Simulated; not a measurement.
# TiOs3: energies, forces and stress near the listed structure, part 2 of 2

How do energy, forces, pressure and gap of TiOs3 change under further strains and shifts, distortions that keep the symmetry, other functionals? Each case is one self-consistent run.

DFT PBEsol, scalar-relativistic, plane waves, PAW. Earlier steps stand in the parts before.

## (7) Functional and cell changed: r2SCAN

Against the listed cell: strain xx, yy, zz, yz, xz, xy = +0.7, +0.7, +0.7, +0.0, +0.0, +0.0 %.

File input.yaml:

```yaml
crystal:
  lattice:
    - [3.9145593646, 0.0, 0.0]
    - [0.0, 3.9145593646, 0.0]
    - [0.0, 0.0, 3.9145593646]
  atoms:
    - { symbol: Ti, position: [0.0, 0.0, 0.0] }
    - { symbol: Os, position: [0.5, 0.5, 0.0] }
    - { symbol: Os, position: [0.5, 0.0, 0.5] }
    - { symbol: Os, position: [0.0, 0.5, 0.5] }
basis:
  ecutwfc: 500
kpoints:
  mp_grid: { grid: [12, 12, 12] }
hamiltonian:
  xc: r2scan
scf:
  occupations: { method: gaussian, width: 0.1 }
output:
  forces: true
  stress: true
  eigenvalues: true
  populations: true
```

Started as:

```bash
dft run input.yaml --threads 1 --pin off --max-ram 1331MiB --backend cpu --events-out ev --progress --plain --runs-dir out
```

Output (excerpt; [...] marks lines left out):

```text
Warning: RAYON_NUM_THREADS=1 ignored (pool sized by the plan → 1); use --threads N
[...]
Pseudopotentials: kind: paw
Pseudopotential: Ti, paw, valence charge 12, recommended cutoff 500 eV (meta_gga), Ti.paw
Pseudopotential: Os, paw, valence charge 16, recommended cutoff 500 eV (meta_gga), Os.paw
Functional definition: r2SCAN
[...]
Crystal: 4 atoms, lattice volume = 59.986 Å³
Basis set: ecut = 500 eV, 1503 PW (Γ), exchange–correlation on 120×120×120 points (64 copies of the dense FFT grid, shifted against one another)
Bands: 36, of which v1, the nominal top of the filled ones, is band 30 counted from 1 (29 counted from 0)
Symmetry: 48 space group operations
Space group: Pm-3m (ITA 221), of the structure as read, at distance tolerance 3.9e-5 Å
k-points: 84 of 1728
[...]
SCF converged after 8 iterations
Free energy (F): -36697.731622 eV
[...]
E sigma→0 (E₀):  -36697.717361 eV
Entropy (-TS):   -0.028523 eV (-7.131 meV/atom)
Fermi energy:    21.294664 eV
[...]
--- Forces (eV/Å), atoms counted from 1 ---
  atom   1  Ti     0.00000000     0.00000000    -0.00000000
  atom   2  Os     0.00000000     0.00000000    -0.00000000
  atom   3  Os     0.00000000    -0.00000000    -0.00000000
  atom   4  Os     0.00000000    -0.00000000    -0.00000000
[...]
--- Stress (GPa, compression-positive) ---
      -12.483942       0.000000       0.000000
        0.000000     -12.483942       0.000000
        0.000000       0.000000     -12.483942
  P = ⅓ Tr σ = -12.4839 GPa (-124.839 kbar)
--- Band table (eV; the first three rows and the last of 84) ---
[...]
--- Löwdin populations: 4 sites ---
  site symbol       q [e]
     0     Ti     11.6867
     1     Os     15.8854
     2     Os     15.8854
     3     Os     15.8854
  spilling = 0.010950 (of n_electrons = 60.000000)
```

It took 22 s on 1 thread of an x86-64 CPU, shared host; peak memory 0.63 GiB.

Per atom:

```
atom  Löwdin electrons
 Ti1             11.69
 Os2             15.89
 Os3             15.89
 Os4             15.89
```

The Löwdin counts miss 0.66 of the 60 electrons, which the atomic orbitals do not span, so they are no charges.

## (8) A distortion that keeps the symmetry

What differs from the listed cell: strain xx, yy, zz, yz, xz, xy = +3.6, +3.6, +3.6, +0.0, +0.0, +0.0 %.

File input.yaml:

```yaml
crystal:
  lattice:
    - [4.0269926319, 0.0, 0.0]
    - [0.0, 4.0269926319, 0.0]
    - [0.0, 0.0, 4.0269926319]
  atoms:
    - { symbol: Ti, position: [0.0, 0.0, 0.0] }
    - { symbol: Os, position: [0.5, 0.5, 0.0] }
    - { symbol: Os, position: [0.5, 0.0, 0.5] }
    - { symbol: Os, position: [0.0, 0.5, 0.5] }
basis:
  ecutwfc: 420
kpoints:
  mp_grid: { grid: [12, 12, 12] }
hamiltonian:
  xc: pbesol
scf:
  occupations: { method: gaussian, width: 0.1 }
output:
  forces: true
  stress: true
  eigenvalues: true
```

Started as:

```bash
dft run input.yaml --threads 1 --pin off --max-ram 1331MiB --backend cpu --events-out ev --progress --plain --runs-dir out
```

Output (excerpt; [...] marks lines left out):

```text
Warning: RAYON_NUM_THREADS=1 ignored (pool sized by the plan → 1); use --threads N
[...]
Pseudopotentials: kind: paw
Pseudopotential: Ti, paw, valence charge 12, recommended cutoff 420 eV (normal), Ti.paw
Pseudopotential: Os, paw, valence charge 16, recommended cutoff 420 eV (normal), Os.paw
Functional definition: PBEsol
[...]
Crystal: 4 atoms, lattice volume = 65.304 Å³
Basis set: ecut = 420 eV, 1309 PW (Γ), exchange–correlation on 54×54×54 points (8 copies of the dense FFT grid, shifted against one another)
Bands: 36, of which v1, the nominal top of the filled ones, is band 30 counted from 1 (29 counted from 0)
Symmetry: 48 space group operations
Space group: Pm-3m (ITA 221), of the structure as read, at distance tolerance 4.0e-5 Å
k-points: 84 of 1728
[...]
SCF iter   1: F=—  HF=-36226.532020 eV  |F-HF|=—  |Δ(HF+E_count)|=         —  Δρ=6.12e-3  dr2=1.69e-2  ethr=1.77e-3  ⟨swp⟩=3.9  Hψ=9231  notcnv=0
[...]
SCF iter   6: F=-36226.532017 eV  HF=-36226.532017 eV  |F-HF|=1.34e-8  |Δ(HF+E_count)|=   3.83e-8  Δρ=5.48e-6  dr2=2.16e-8  ethr=1.67e-10  ⟨swp⟩=5.3  Hψ=9532  notcnv=0
[...]
SCF converged after 6 iterations
Free energy (F): -36226.532017 eV
[...]
E sigma→0 (E₀):  -36226.515586 eV
Entropy (-TS):   -0.032862 eV (-8.215 meV/atom)
Fermi energy:    19.182372 eV
[...]
--- Forces (eV/Å), atoms counted from 1 ---
  atom   1  Ti     0.00000000    -0.00000000     0.00000000
  atom   2  Os     0.00000000     0.00000000     0.00000000
  atom   3  Os     0.00000000    -0.00000000     0.00000000
  atom   4  Os     0.00000000     0.00000000     0.00000000
[...]
--- Stress (GPa, compression-positive) ---
      -33.694587       0.000000       0.000000
        0.000000     -33.694587       0.000000
       -0.000000       0.000000     -33.694587
  P = ⅓ Tr σ = -33.6946 GPa (-336.946 kbar)
--- Band table (eV; the first three rows and the last of 84) ---
[...]
```

It took 8.3 s on 1 thread of an x86-64 CPU, shared host; peak memory 0.49 GiB.

## (9) A change within the space group

What differs from the listed cell: strain xx, yy, zz, yz, xz, xy = -2.5, -2.5, -2.5, +0.0, +0.0, +0.0 %.

Changes to input.yaml since step 8:

```diff
@@ -2,5 +2,5 @@
   lattice:
-    - [4.0269926319, 0.0, 0.0]
-    - [0.0, 4.0269926319, 0.0]
-    - [0.0, 0.0, 4.0269926319]
+    - [3.7909294234, 0.0, 0.0]
+    - [0.0, 3.7909294234, 0.0]
+    - [0.0, 0.0, 3.7909294234]
   atoms:
@@ -22 +22,2 @@
   eigenvalues: true
+  populations: true
```

Started as:

```bash
dft run input.yaml --threads 1 --pin off --max-ram 1331MiB --backend cpu --events-out ev --progress --plain --runs-dir out
```

Output (excerpt; [...] marks lines left out):

```text
Warning: RAYON_NUM_THREADS=1 ignored (pool sized by the plan → 1); use --threads N
[...]
Pseudopotentials: kind: paw
Pseudopotential: Ti, paw, valence charge 12, recommended cutoff 420 eV (normal), Ti.paw
Pseudopotential: Os, paw, valence charge 16, recommended cutoff 420 eV (normal), Os.paw
Functional definition: PBEsol
[...]
Crystal: 4 atoms, lattice volume = 54.480 Å³
Basis set: ecut = 420 eV, 1045 PW (Γ), exchange–correlation on 54×54×54 points (8 copies of the dense FFT grid, shifted against one another)
Bands: 36, of which v1, the nominal top of the filled ones, is band 30 counted from 1 (29 counted from 0)
Symmetry: 48 space group operations
Space group: Pm-3m (ITA 221), of the structure as read, at distance tolerance 3.8e-5 Å
k-points: 84 of 1728
[...]
SCF iter   1: F=—  HF=-36227.454220 eV  |F-HF|=—  |Δ(HF+E_count)|=         —  Δρ=8.52e-3  dr2=5.52e-2  ethr=1.77e-3  ⟨swp⟩=4.8  Hψ=9676  notcnv=0
[...]
SCF converged after 6 iterations
Free energy (F): -36227.448924 eV
[...]
E sigma→0 (E₀):  -36227.435602 eV
Entropy (-TS):   -0.026646 eV (-6.661 meV/atom)
Fermi energy:    23.884256 eV
[...]
--- Forces (eV/Å), atoms counted from 1 ---
  atom   1  Ti     0.00000000     0.00000000    -0.00000000
  atom   2  Os     0.00000000    -0.00000000     0.00000000
  atom   3  Os    -0.00000000    -0.00000000    -0.00000000
  atom   4  Os     0.00000000     0.00000000     0.00000000
[...]
--- Stress (GPa, compression-positive) ---
       15.107295       0.000000      -0.000000
       -0.000000      15.107295       0.000000
        0.000000       0.000000      15.107295
  P = ⅓ Tr σ = 15.1073 GPa (151.073 kbar)
--- Band table (eV; the first three rows and the last of 84) ---
[...]
--- Löwdin populations: 4 sites ---
  site symbol       q [e]
     0     Ti     11.8174
     1     Os     15.8630
     2     Os     15.8630
     3     Os     15.8630
  spilling = 0.009893 (of n_electrons = 60.000000)
```

It took 9.1 s on 1 thread of an x86-64 CPU, shared host; peak memory 0.46 GiB.

Per atom:

```
atom  Löwdin electrons
 Ti1             11.82
 Os2             15.86
 Os3             15.86
 Os4             15.86
```

The Löwdin counts miss 0.59 of the 60 electrons, which the atomic orbitals do not span, so they are no charges.

## (10) All points side by side

What follows sums up all 2 parts.

```
step                                  case  energy (meV/atom)  pressure (GPa)  largest force (eV/Å)  gap on the mesh (eV)
                  listed cell, run earlier                  0           -10.5                  0.00                  0.00
   2  a distortion that keeps the symmetry              +55.1           -20.3                  0.00                  0.00
   3  a distortion that keeps the symmetry              +33.7            21.7                  0.00                  0.00
   4        a distortion of lower symmetry            +344.9*           -37.6                  0.00                  0.00
   7   functional and cell changed: r2SCAN                n/a           -12.5                  0.00                  0.00
   8  a distortion that keeps the symmetry             +239.1           -33.7                  0.00                  0.00
   9       a change within the space group               +9.1            15.1                  0.00                  0.00
```

Energies are counted from the listed cell, with the smearing taken to zero; a star marks another k mesh, which can shift energies by itself, so starred rows don't rank against the others. Other atoms or functionals have another zero of energy (n/a). A gap of 0.00 means none on the mesh at this level.

In words: The listed cell carries -10.5 GPa and forces up to 0.00 eV/Å at this level, so it is not this functional's equilibrium. The comparable points lie above the listed cell. The distorted cells of the listed formula and level show no gap on the mesh. Spin-orbit coupling is left out for Os.
